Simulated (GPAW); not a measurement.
**CuI2 in GPAW: convergence with k mesh**

The system is CuI2.

```
CELL_PARAMETERS angstrom
5.20038 0.00000 0.00000
0.00000 5.20038 0.00000
0.00000 0.00000 4.54417
ATOMIC_POSITIONS crystal
I 0.50000 0.00000 0.00000
I 0.00000 0.50000 0.00000
Cu 0.00000 0.00000 0.00000
```

The cell comes from a database or a generator and needn't be the stable form of this composition.

* Program: GPAW 26.7.0
* Task: convergence study
* Functional: LDA
* Potentials or basis: the program's PAW data sets (release 1.2.1) made for this functional
* Cutoff: 600 eV
* Basis: pw
* k mesh: 1 × 1 × 2
* Occupations: fermi-dirac, width 0.05 eV
* Spin: no spin polarisation

These are the settings of the first run; the series varies k mesh, with any setting tied to it.

Hardware: 1 thread of Arm Neoverse V1 (shared host).

```tsv
k mesh	energy less the tightest run, at zero smearing (meV/atom)	pressure (GPa)	SCF cycles	CPU time (s)	peak memory (GiB)
1 × 1 × 2	835.63	1.65	15	7.3	0.16
2 × 2 × 2	-101.81	-2.21	14	16	0.18
2 × 2 × 3	-133.34	-2.61	14	16	0.17
3 × 3 × 3	-18.56	-1.96	11	13	0.17
3 × 3 × 4	-21.02	-2.01	11	18	0.18
4 × 4 × 5	22.91	-1.75	11	33	0.2
5 × 5 × 5	15.62	-1.72	12	36	0.2
6 × 6 × 7	3.00	-1.80	11	71	0.26
7 × 7 × 8	0.00	-1.83	11	91	0.28
```

Against the tightest run, the pressure stays within 0.1 GPa from 6 × 6 × 7 on. Not settled before the last step: the energy (to 1 meV/atom). Meshes of other sizes hit other points, so gaps and Fermi surfaces needn't settle smoothly. The tightest run that finished is the yardstick and may itself not be fully converged.

Caveat, for the tightest run too: with this Cu data set, volumes or pressures lay over 1.5 % or 2 GPa off other programs in two to four cells of ten; an odd number of electrons without spin polarisation forces a metal; a magnetic or distorted state may lie lower; the run has no spin polarisation; semilocal functionals often make such compounds metallic where correlation or magnetic order opens a gap, which also shifts bond lengths. Spin-orbit coupling is left out, which matters for the levels of I.
